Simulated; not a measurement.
**Te(001) (P3_221 bulk, slab 10 Å thick): what a tunnelling microscope would see**

The task: relax Te(001) (P3_221 bulk, slab 10 Å thick) and compute the vacuum tail of its states by energy, as an STM tip samples it.

Method: DFT PBE+D3(BJ), scalar-relativistic, plane waves, PAW.

## 1. Starting point

It takes space group C2 (No. 5, monoclinic). Conventional cell: a = 7.702 Å, b = 4.447 Å, c = 29.858 Å, α = 90.00°, β = 90.00°, γ = 90.00°. Te (site symmetry 1) has 1 Te at 2.86 Å as nearest neighbours. Around Te (site symmetry 1) lie 2 Te at 2.86 Å.

Structure file:

```
CELL_PARAMETERS angstrom
4.44693 0.00000 0.00000
-2.22346 3.85115 0.00000
0.00000 0.00000 29.85820
ATOMIC_POSITIONS crystal
Te 0.00000 0.26900 0.33492
Te 0.26900 0.00000 0.40095
Te 0.73100 0.73100 0.46698
Te 0.00000 0.26900 0.53302
Te 0.26900 0.00000 0.59905
Te 0.73100 0.73100 0.66508
```

Slab cut from the bulk at the bulk's listed lattice constants, lower half held.

## 2. Relaxing the atoms

Input file input.yaml:

```yaml
crystal:
  lattice:
    - [4.44692687, 0.0, 0.0]
    - [-2.22346343, 3.85115164, 0.0]
    - [0.0, 0.0, 29.8582001776]
  atoms:
    - { symbol: Te, position: [0.0, 0.269, 0.3349163694] }
    - { symbol: Te, position: [0.269, 0.0, 0.4009498254] }
    - { symbol: Te, position: [0.731, 0.731, 0.466983272] }
    - { symbol: Te, position: [0.0, 0.269, 0.533016728] }
    - { symbol: Te, position: [0.269, 0.0, 0.5990501746] }
    - { symbol: Te, position: [0.731, 0.731, 0.6650836306] }
basis:
  ecutwfc: 420.0
  fft_grid_basis: typed
kpoints:
  mp_grid: { grid: [9, 9, 1] }
hamiltonian:
  xc: pbe
  dispersion: d3bj
  pseudopotentials: { kind: paw }
scf:
  occupations: { method: gaussian, width: 0.1 }
output:
  forces: true
  eigenvalues: true
efield:
  axis: 3
  dipole_correction: true
  ramp_width: 0.04
relax:
  adjacent_minimum: "off"
  f_tol: 0.04
  max_steps: 40
  constraints: [{ sites: [0, 1, 2] }]
```

Command:

```
dft run input.yaml --threads 1 --pin off --max-ram 2211MiB --backend cpu --events-out ev --progress --plain --runs-dir out
```

Standard output:

```text
Warning: RAYON_NUM_THREADS=1 ignored (pool sized by the plan → 1); use --threads N
Engine: dft, aarch64-unknown-linux-gnu
Pseudopotentials: kind: paw
Pseudopotential: Te, paw, valence charge 16, recommended cutoff 420 eV (normal), Te.paw
Functional definition: PBE
  parameter kappa = 0.804
  parameter beta = 0.06672455060314922
  exchange = pbe_x(kappa = kappa, mu = beta*pi^2/3)
  correlation = pbe_c(beta = beta)
Crystal: 6 atoms, lattice volume = 511.345 Å³
Basis set: ecut = 420 eV, 10125 PW (Γ), exchange–correlation on 60×60×400 points (8 copies of the dense FFT grid, shifted against one another)
Bands: 58, of which v1, the nominal top of the filled ones, is band 48 counted from 1 (47 counted from 0)
Symmetry: 1 space group operations
k-points: 41 of 81 (time reversal used)
Non-local potential: Te, projectors of the file, l = 0: 2, l = 1: 2, l = 2: 2, l = 3: 2
PAW form: soft (Blöchl's): semilocal exchange-correlation on the pseudo side does not see the compensation charge
PAW one-centre angular grid: Te, 590 points (default); XC on 64 Gauss nodes
Initial density: superposition of atomic densities (neutral atoms: chi_scale 0, normalization atom), corrected by the library's trained network
Initial wavefunctions: pseudopotential atomic-orbital guess
Functional: x = pbe(κ = 0.804, μ = 0.2195149727645171), c = pbe(β = 0.06672455060314922)
SCF iter   1: F=—  HF=-41880.682541 eV  |F-HF|=—  |Δ(HF+E_count)|=         —  Δρ=1.84e-3  dr2=8.94e-2  ethr=1.77e-3  p=-0.000 e·Å  D=-1.94e-11 V/Å  ΔV_dip=0.00 eV  dr2_dipole=4.49e-8  V_vac-E_F(+/−)=4.99/4.99 eV  ⟨swp⟩=10.8  Hψ=11184  notcnv=0
efield: sawtooth ramp at fractional position 0.9800 (placed from the atoms, in the widest stretch of the axis that holds none; the zero of the levels goes with the place), width 0.0400; the density the first Hamiltonian is built on has a dipole p = -0.000 e·Å; the dipole correction subtracts the counter field D = -1.94e-11 V/Å, which shifts the + side's vacuum level by +0.00 eV against the − side's; the planar-averaged density in the ramp window peaks in size at 1.4e-6 e/Å³
preconditioner: auto → LDOS  [metal: Δε(μ)=0.029 eV  Ē_g=8.240 eV  σ=0.100 eV  W_gap=0.16  n_scr=96 (ndim 8)  ℏωp=9.9 eV  f_vac=0.559  D(μ)=2.04/eV (n_scr^D=8)  β→1.0]
SCF iter   2: F=—  HF=-41880.703228 eV  |F-HF|=—  |Δ(HF+E_count)|=   2.07e-2  Δρ=2.19e-3  dr2=2.74e-1  ethr=9.31e-5  p=-0.000 e·Å  D=-4.37e-5 V/Å  ΔV_dip=0.00 eV  dr2_dipole=3.67e-7  V_vac-E_F(+/−)=5.21/5.20 eV  ⟨swp⟩=3.4  Hψ=5566  notcnv=0  defer=145
SCF iter   3: F=—  HF=-41880.679638 eV  |F-HF|=—  |Δ(HF+E_count)|=   2.36e-2  Δρ=4.47e-4  dr2=5.62e-3  ethr=9.31e-5  p=0.000 e·Å  D=6.72e-6 V/Å  ΔV_dip=-0.00 eV  dr2_dipole=2.19e-8  V_vac-E_F(+/−)=5.08/5.08 eV  ⟨swp⟩=2.0  Hψ=2824  notcnv=0  defer=145
SCF iter   4: F=—  HF=-41880.679345 eV  |F-HF|=—  |Δ(HF+E_count)|=   2.93e-4  Δρ=2.12e-4  dr2=2.05e-3  ethr=5.85e-6  p=-0.000 e·Å  D=-6.33e-6 V/Å  ΔV_dip=0.00 eV  dr2_dipole=1.21e-8  V_vac-E_F(+/−)=5.08/5.08 eV  ⟨swp⟩=2.5  Hψ=3526  notcnv=0  defer=145
SCF iter   5: F=—  HF=-41880.679176 eV  |F-HF|=—  |Δ(HF+E_count)|=   1.69e-4  Δρ=8.72e-5  dr2=1.20e-4  ethr=2.13e-6  p=-0.000 e·Å  D=-1.49e-6 V/Å  ΔV_dip=0.00 eV  dr2_dipole=1.63e-9  V_vac-E_F(+/−)=5.08/5.08 eV  ⟨swp⟩=1.4  Hψ=2304  notcnv=0  defer=140
SCF iter   6: F=-41880.679160 eV  HF=-41880.679166 eV  |F-HF|=5.63e-6  |Δ(HF+E_count)|=   1.04e-5  Δρ=2.21e-5  dr2=9.41e-6  ethr=4.17e-8  p=0.000 e·Å  D=2.91e-7 V/Å  ΔV_dip=-0.00 eV  dr2_dipole=5.35e-11  V_vac-E_F(+/−)=5.08/5.08 eV  ⟨swp⟩=14.0  Hψ=11261  notcnv=0
SCF 1 converged in 6 iterations: F = -41880.679160 eV  dr2 = 9.41e-6
relax step   1: F+E_penalty+E_count = -41880.67916048 eV  Δ(F+E_penalty+E_count) = +0.000e0 eV  max|allowed force component| = 8.028e-1 eV/Å  Δτ_max = 0.0000 Å  (6 SCF iters, dr2 threshold 4.00e-5 eV, accepted)
Initial density: handed on by an earlier stage of this run
Initial wavefunctions: those handed on with the density
iter 1 solved again at ethr=1.80e-4 eV; its pass at ethr=3.10e-3 eV (dr2=1.73e-1 eV) is discarded
SCF iter   1: F=—  HF=-41880.897545 eV  |F-HF|=—  |Δ(HF+E_count)|=         —  Δρ=2.84e-3  dr2=1.77e-1  ethr=1.80e-4  p=0.000 e·Å  D=1.50e-7 V/Å  ΔV_dip=-0.00 eV  dr2_dipole=2.08e-2  V_vac-E_F(+/−)=5.13/5.13 eV  ⟨swp⟩=1.0  Hψ=8895  notcnv=0  defer=137
efield: sawtooth ramp at fractional position 0.9800 (handed on by an earlier solve), width 0.0400; the density the first Hamiltonian is built on has a dipole p = 0.000 e·Å; the dipole correction subtracts the counter field D = 1.50e-7 V/Å, which shifts the + side's vacuum level by -0.00 eV against the − side's; the planar-averaged density in the ramp window peaks in size at 2.8e-6 e/Å³
preconditioner: auto → LDOS  [metal: Δε(μ)=0.060 eV  Ē_g=8.288 eV  σ=0.100 eV  W_gap=0.32  n_scr=96 (ndim 8)  ℏωp=9.9 eV  f_vac=0.564  D(μ)=1.90/eV (n_scr^D=6)  β→1.0]
SCF iter   2: F=—  HF=-41880.920170 eV  |F-HF|=—  |Δ(HF+E_count)|=   2.26e-2  Δρ=2.66e-3  dr2=4.45e-1  ethr=1.80e-4  p=0.017 e·Å  D=6.15e-3 V/Å  ΔV_dip=-0.18 eV  dr2_dipole=4.06e-2  V_vac-E_F(+/−)=4.96/5.14 eV  ⟨swp⟩=3.0  Hψ=3818  notcnv=0  defer=137  recentre
SCF iter   3: F=—  HF=-41880.884580 eV  |F-HF|=—  |Δ(HF+E_count)|=   3.56e-2  Δρ=1.07e-3  dr2=3.05e-2  ethr=1.80e-4  p=0.004 e·Å  D=1.38e-3 V/Å  ΔV_dip=-0.04 eV  dr2_dipole=2.34e-3  V_vac-E_F(+/−)=5.11/5.15 eV  ⟨swp⟩=3.0  Hψ=3088  notcnv=0  defer=137
SCF iter   4: F=—  HF=-41880.882802 eV  |F-HF|=—  |Δ(HF+E_count)|=   1.78e-3  Δρ=1.77e-4  dr2=5.37e-4  ethr=3.18e-5  p=0.007 e·Å  D=2.32e-3 V/Å  ΔV_dip=-0.07 eV  dr2_dipole=6.24e-6  V_vac-E_F(+/−)=5.08/5.15 eV  ⟨swp⟩=1.1  Hψ=2469  notcnv=0  defer=144
SCF iter   5: F=-41880.882745 eV  HF=-41880.882768 eV  |F-HF|=2.33e-5  |Δ(HF+E_count)|=   3.32e-5  Δρ=4.78e-5  dr2=3.56e-5  ethr=4.20e-8  p=0.006 e·Å  D=2.18e-3 V/Å  ΔV_dip=-0.07 eV  dr2_dipole=2.36e-6  V_vac-E_F(+/−)=5.09/5.15 eV  ⟨swp⟩=14.2  Hψ=12975  notcnv=0
SCF 2 converged in 5 iterations: F = -41880.882745 eV  dr2 = 3.56e-5
relax step   2: F+E_penalty+E_count = -41880.88274508 eV  Δ(F+E_penalty+E_count) = -2.036e-1 eV  max|allowed force component| = 2.952e-1 eV/Å  Δτ_max = 0.1998 Å  (5 SCF iters, dr2 threshold 4.03e-5 eV, accepted)
SCF iter   1: F=—  HF=-41880.928197 eV  |F-HF|=—  |Δ(HF+E_count)|=         —  Δρ=1.80e-3  dr2=1.84e-1  ethr=1.01e-3  p=0.006 e·Å  D=2.18e-3 V/Å  ΔV_dip=-0.07 eV  dr2_dipole=8.08e-2  V_vac-E_F(+/−)=5.07/5.14 eV  ⟨swp⟩=5.0  Hψ=5411  notcnv=0  defer=136
efield: sawtooth ramp at fractional position 0.9800 (handed on by an earlier solve), width 0.0400; the density the first Hamiltonian is built on has a dipole p = 0.006 e·Å; the dipole correction subtracts the counter field D = 2.18e-3 V/Å, which shifts the + side's vacuum level by -0.07 eV against the − side's; the planar-averaged density in the ramp window peaks in size at 6.9e-7 e/Å³
preconditioner: auto → LDOS  [metal: Δε(μ)=0.074 eV  Ē_g=8.291 eV  σ=0.100 eV  W_gap=0.36  n_scr=96 (ndim 8)  ℏωp=9.9 eV  f_vac=0.567  D(μ)=1.93/eV (n_scr^D=6)  β→1.0]
SCF iter   2: F=—  HF=-41880.936148 eV  |F-HF|=—  |Δ(HF+E_count)|=   7.95e-3  Δρ=1.47e-3  dr2=2.47e-1  ethr=1.91e-4  p=0.025 e·Å  D=8.82e-3 V/Å  ΔV_dip=-0.26 eV  dr2_dipole=1.02e-1  V_vac-E_F(+/−)=4.95/5.21 eV  ⟨swp⟩=2.0  Hψ=2900  notcnv=0  defer=142
SCF iter   3: F=—  HF=-41880.925273 eV  |F-HF|=—  |Δ(HF+E_count)|=   1.09e-2  Δρ=3.33e-4  dr2=3.97e-3  ethr=1.91e-4  p=0.013 e·Å  D=4.48e-3 V/Å  ΔV_dip=-0.13 eV  dr2_dipole=4.80e-4  V_vac-E_F(+/−)=5.04/5.18 eV  ⟨swp⟩=1.5  Hψ=2270  notcnv=0  defer=142
SCF iter   4: F=—  HF=-41880.925102 eV  |F-HF|=—  |Δ(HF+E_count)|=   1.71e-4  Δρ=1.27e-4  dr2=7.48e-4  ethr=4.13e-6  p=0.013 e·Å  D=4.59e-3 V/Å  ΔV_dip=-0.14 eV  dr2_dipole=7.53e-6  V_vac-E_F(+/−)=5.03/5.17 eV  ⟨swp⟩=2.0  Hψ=2751  notcnv=0  defer=142
SCF iter   5: F=—  HF=-41880.925063 eV  |F-HF|=—  |Δ(HF+E_count)|=   3.93e-5  Δρ=3.53e-5  dr2=2.67e-5  ethr=7.80e-7  p=0.013 e·Å  D=4.50e-3 V/Å  ΔV_dip=-0.13 eV  dr2_dipole=6.49e-7  V_vac-E_F(+/−)=5.04/5.17 eV  ⟨swp⟩=1.8  Hψ=2370  notcnv=0  defer=142
SCF iter   6: F=-41880.925062 eV  HF=-41880.925064 eV  |F-HF|=1.82e-6  |Δ(HF+E_count)|=   1.06e-6  Δρ=1.24e-5  dr2=2.81e-6  ethr=5.68e-9  p=0.013 e·Å  D=4.52e-3 V/Å  ΔV_dip=-0.13 eV  dr2_dipole=2.72e-7  V_vac-E_F(+/−)=5.04/5.17 eV  ⟨swp⟩=15.6  Hψ=11312  notcnv=0
SCF 3 converged in 6 iterations: F = -41880.925062 eV  dr2 = 2.81e-6
relax step   3: F+E_penalty+E_count = -41880.92506178 eV  Δ(F+E_penalty+E_count) = -4.232e-2 eV  max|allowed force component| = 2.042e-1 eV/Å  Δτ_max = 0.1926 Å  (6 SCF iters, dr2 threshold 5.45e-6 eV, accepted)
[... 17 lines left out ...]
relax step   4: F+E_penalty+E_count = -41880.91492824 eV  Δ(F+E_penalty+E_count) = +1.013e-2 eV  max|allowed force component| = 2.340e-1 eV/Å  Δτ_max = 0.2000 Å  (10 SCF iters, dr2 threshold 5.64e-6 eV, rejected (line search))
[... 15 lines left out ...]
relax step   5: F+E_penalty+E_count = -41880.93579108 eV  Δ(F+E_penalty+E_count) = -1.073e-2 eV  max|allowed force component| = 4.100e-2 eV/Å  Δτ_max = 0.0972 Å  (10 SCF iters, accepted)
SCF iter   1: F=—  HF=-41880.936454 eV  |F-HF|=—  |Δ(HF+E_count)|=         —  Δρ=4.29e-4  dr2=6.94e-4  ethr=1.13e-4  p=0.010 e·Å  D=3.66e-3 V/Å  ΔV_dip=-0.11 eV  dr2_dipole=3.72e-7  V_vac-E_F(+/−)=5.05/5.16 eV  ⟨swp⟩=3.0  Hψ=4492  notcnv=0  defer=142
efield: sawtooth ramp at fractional position 0.9800 (handed on by an earlier solve), width 0.0400; the density the first Hamiltonian is built on has a dipole p = 0.010 e·Å; the dipole correction subtracts the counter field D = 3.66e-3 V/Å, which shifts the + side's vacuum level by -0.11 eV against the − side's; the planar-averaged density in the ramp window peaks in size at 2.1e-6 e/Å³
preconditioner: auto → LDOS  [metal: Δε(μ)=0.059 eV  Ē_g=8.269 eV  σ=0.100 eV  W_gap=0.30  n_scr=96 (ndim 8)  ℏωp=9.9 eV  f_vac=0.567  D(μ)=1.48/eV (n_scr^D=6)  β→1.0]
SCF iter   2: F=—  HF=-41880.936603 eV  |F-HF|=—  |Δ(HF+E_count)|=   1.49e-4  Δρ=2.18e-4  dr2=6.83e-4  ethr=7.23e-7  p=0.011 e·Å  D=3.88e-3 V/Å  ΔV_dip=-0.12 eV  dr2_dipole=1.83e-4  V_vac-E_F(+/−)=5.05/5.16 eV  ⟨swp⟩=2.1  Hψ=4726  notcnv=0  defer=142
SCF iter   3: F=—  HF=-41880.936499 eV  |F-HF|=—  |Δ(HF+E_count)|=   1.05e-4  Δρ=8.71e-5  dr2=2.59e-4  ethr=7.11e-7  p=0.009 e·Å  D=3.33e-3 V/Å  ΔV_dip=-0.10 eV  dr2_dipole=9.64e-5  V_vac-E_F(+/−)=5.06/5.16 eV  ⟨swp⟩=2.0  Hψ=4201  notcnv=0  defer=142
SCF iter   4: F=—  HF=-41880.936482 eV  |F-HF|=—  |Δ(HF+E_count)|=   1.70e-5  Δρ=5.27e-5  dr2=3.31e-5  ethr=2.70e-7  p=0.010 e·Å  D=3.62e-3 V/Å  ΔV_dip=-0.11 eV  dr2_dipole=3.13e-7  V_vac-E_F(+/−)=5.05/5.16 eV  ⟨swp⟩=1.9  Hψ=2409  notcnv=0  defer=142
SCF iter   5: F=—  HF=-41880.936507 eV  |F-HF|=—  |Δ(HF+E_count)|=   2.52e-5  Δρ=1.54e-5  dr2=1.98e-6  ethr=3.45e-8  p=0.010 e·Å  D=3.60e-3 V/Å  ΔV_dip=-0.11 eV  dr2_dipole=6.87e-8  V_vac-E_F(+/−)=5.05/5.16 eV  ⟨swp⟩=2.2  Hψ=3470  notcnv=0  defer=142
SCF iter   6: F=—  HF=-41880.936506 eV  |F-HF|=—  |Δ(HF+E_count)|=   5.15e-7  Δρ=2.97e-6  dr2=2.49e-7  ethr=2.07e-9  p=0.010 e·Å  D=3.59e-3 V/Å  ΔV_dip=-0.11 eV  dr2_dipole=1.22e-9  V_vac-E_F(+/−)=5.05/5.16 eV  ⟨swp⟩=2.0  Hψ=3800  notcnv=0  defer=142
SCF iter   7: F=-41880.936506 eV  HF=-41880.936506 eV  |F-HF|=1.09e-8  |Δ(HF+E_count)|=   1.45e-8  Δρ=7.67e-7  dr2=3.87e-9  ethr=1.04e-10  p=0.010 e·Å  D=3.59e-3 V/Å  ΔV_dip=-0.11 eV  dr2_dipole=5.39e-10  V_vac-E_F(+/−)=5.05/5.16 eV  ⟨swp⟩=12.9  Hψ=9715  notcnv=0
SCF 6 converged in 7 iterations: F = -41880.936506 eV  dr2 = 3.87e-9
relax step   6: F+E_penalty+E_count = -41880.93650631 eV  Δ(F+E_penalty+E_count) = -7.152e-4 eV  max|allowed force component| = 1.938e-2 eV/Å  Δτ_max = 0.0367 Å  (7 SCF iters, accepted)
SCF converged after 7 iterations
Free energy (F): -41880.936506 eV
Harris-Foulkes:  -41880.936506 eV  (|F-HF|=1.09e-8)
Internal energy: -41880.929050 eV  (E = F + TS)
E sigma→0 (E₀):  -41880.932778 eV
Entropy (-TS):   -0.007457 eV (-1.243 meV/atom)
Fermi energy:    0.260353 eV
Dipole field:    D = 0.003607 V/Å  (p = 0.010194 e·Å, saw-weighted, corrected)
Work function:   Φ+ = 5.0535 eV   Φ− = 5.1612 eV
Levels:          The Fermi level and band energies are counted from a zero that moves with the ramp; work functions are not
--- Per-component energies (eV) ---
  E_band       = -2373.543775
  E_kinetic    = 1076.315402
  E_local      = -98824.046698  (includes V_loc(G=0)·N_el)
  E_nonlocal   = -1862.944491
  E_hartree    = 50066.346104
  E_xc         = -741.807985
  E_vxc        = -619.137019  (∫ρ·V_xc dr)
  E_paw        = -27971.818837  (= ΣΔE_a)
  E_vpaw       = -2276.428414  (= ΣTr[D̂ρ^β])
  E_aug_tail   = -0.001086  (compensation charges beyond the density's cutoff)
  E_efield     = 0.000018  (sawtooth field / dipole correction)
  E_vefield    = 0.007412  (∫n·V_field dr)
  E_ewald      = 36379.122797
  E_disp       = -2.094275  (pairwise vdW)
  E_smearing   = -0.007457  (= −TS)
  E_closure    = 0.000000  (closes the sum)
  Σ components = -41880.936506   (vs F -41880.936506, Δ=0.00e0)
--- Forces (eV/Å), atoms counted from 1 ---
  atom   1  Te     0.16134987     0.08776264     0.68770958
  atom   2  Te     0.06375812     0.24769847    -0.33808157
  atom   3  Te    -0.23303749    -0.34582741    -0.35584250
  atom   4  Te     0.00269784     0.01736253     0.01937726
  atom   5  Te    -0.00101440    -0.01580637    -0.00769355
  atom   6  Te     0.00624735     0.00880007    -0.00547028
  max |Σ_I F_I| component: 1.01e-5 eV/Å
--- Band table (eV; the first three rows and the last of 41) ---
  k-point 0: bands = ["-37.4124", "-37.4013", "-37.3982", "-37.3685", "-37.3649", "-37.2061", "-37.2055", "-37.1586", "-37.1313", "-37.1217", "-36.6052", "-36.6037", "-36.5540", "-36.5482", "-36.4873", "-36.4778", "-36.4465", "-36.4396", "-36.4106", "-36.3832", "-36.2630", "-36.2456", "-36.1801", "-36.1391", "-36.1240", "-36.0957", "-36.0872", "-36.0308", "-35.9427", "-35.9279", "-13.0349", "-12.4719", "-11.1254", "-10.0946", "-8.7784", "-7.9812", "-2.7976", "-2.5866", "-2.4429", "-2.1667", "-1.9679", "-1.3538", "-1.0452", "-0.9251", "-0.5701", "-0.4510", "-0.1336", "-0.0154", "0.2617", "0.8105", "1.1260", "1.4743", "1.7101", "1.8003", "4.7598", "4.8630", "5.1138", "5.5744"]
  k-point 1: bands = ["-37.4124", "-37.4013", "-37.3981", "-37.3684", "-37.3647", "-37.2061", "-37.2055", "-37.1586", "-37.1313", "-37.1216", "-36.6052", "-36.6037", "-36.5539", "-36.5481", "-36.4874", "-36.4778", "-36.4466", "-36.4399", "-36.4106", "-36.3831", "-36.2631", "-36.2456", "-36.1801", "-36.1391", "-36.1240", "-36.0957", "-36.0872", "-36.0309", "-35.9426", "-35.9279", "-12.9421", "-12.4000", "-11.0643", "-10.0716", "-8.8201", "-8.1386", "-3.1833", "-2.7765", "-2.5871", "-2.3622", "-2.2514", "-1.8254", "-1.0395", "-0.9589", "-0.6096", "-0.4020", "-0.1385", "0.1746", "0.5419", "0.9754", "1.3280", "1.5416", "1.7763", "2.0142", "4.8446", "4.9504", "5.1224", "5.5119"]
  k-point 2: bands = ["-37.4122", "-37.4012", "-37.3979", "-37.3682", "-37.3643", "-37.2061", "-37.2055", "-37.1585", "-37.1310", "-37.1214", "-36.6054", "-36.6036", "-36.5538", "-36.5479", "-36.4874", "-36.4777", "-36.4467", "-36.4407", "-36.4105", "-36.3827", "-36.2634", "-36.2456", "-36.1802", "-36.1392", "-36.1238", "-36.0955", "-36.0872", "-36.0309", "-35.9425", "-35.9279", "-12.6725", "-12.1990", "-10.8990", "-10.0342", "-8.9778", "-8.5341", "-3.9179", "-3.2110", "-2.9886", "-2.7600", "-2.6354", "-2.3193", "-1.4930", "-1.1081", "-0.7191", "-0.3660", "-0.1132", "0.0789", "0.9988", "1.3292", "1.5232", "1.9362", "2.1805", "2.4051", "4.5107", "5.2194", "5.3574", "5.7834"]
  k-point 40: bands = ["-37.4114", "-37.4006", "-37.3975", "-37.3686", "-37.3643", "-37.2056", "-37.2049", "-37.1585", "-37.1312", "-37.1211", "-36.6053", "-36.6037", "-36.5538", "-36.5477", "-36.4869", "-36.4776", "-36.4464", "-36.4415", "-36.4106", "-36.3829", "-36.2641", "-36.2455", "-36.1797", "-36.1392", "-36.1241", "-36.0957", "-36.0872", "-36.0304", "-35.9424", "-35.9281", "-12.0192", "-11.6155", "-10.6530", "-10.0430", "-9.5807", "-9.3030", "-4.6131", "-3.9989", "-3.8361", "-3.4021", "-3.1276", "-2.4737", "-1.6945", "-1.4489", "-1.2662", "-0.3903", "-0.2408", "0.0016", "0.8972", "1.7817", "2.1583", "2.2095", "2.8148", "3.4268", "4.0721", "5.1092", "6.1555", "6.3090"]
--- Relaxed structure (6 steps of the walk, 5 accepted, 0 SCFs on fresh bases) ---
  F+E_penalty+E_count = -41880.93650631 eV   max|allowed force component| = 1.938e-2 eV/Å
  atoms:
    - { symbol: Te, position: [-2.7755575615628914e-17, 0.26899999999999996, 0.33491636939999997] }
    - { symbol: Te, position: [0.269, 0.0, 0.40094982539999996] }
    - { symbol: Te, position: [0.731, 0.7309999999999999, 0.46698327199999995] }
    - { symbol: Te, position: [0.01624653763818773, 0.32349539042717373, 0.5382616800713969] }
    - { symbol: Te, position: [0.2956240695025493, -0.016400962787369293, 0.5984074572502691] }
    - { symbol: Te, position: [0.7117640635910338, 0.665183058818773, 0.6562019537052678] }
```

Run time: 24 min. Hardware: 1 thread of Arm Neoverse N1, shared host; peak memory 1.2 GiB.

Relaxation path:

| step | energy from step 1 (eV/cell) | largest force component (eV/Å) |
| --- | --- | --- |
| 1 | 0.0000 | 0.8028 |
| 2 | -0.2036 | 0.2952 |
| 3 | -0.2459 | 0.2042 |
| 4 | -0.2358 | 0.2340 |
| 5 | -0.2566 | 0.0410 |
| 6 | -0.2573 | 0.0194 |

Step 1 is the start. Step 4 was tried and not accepted.

The cell repeats along c, and a dipole correction in the vacuum removes the field between the copies.

Atoms 1, 2, 3, counted from 1, stay fixed.

Read from this run: work function 5.05 eV (top face), 5.16 eV (bottom face); dipole along +c 0.010 e·Å per cell.

[end of part 1 of 2]
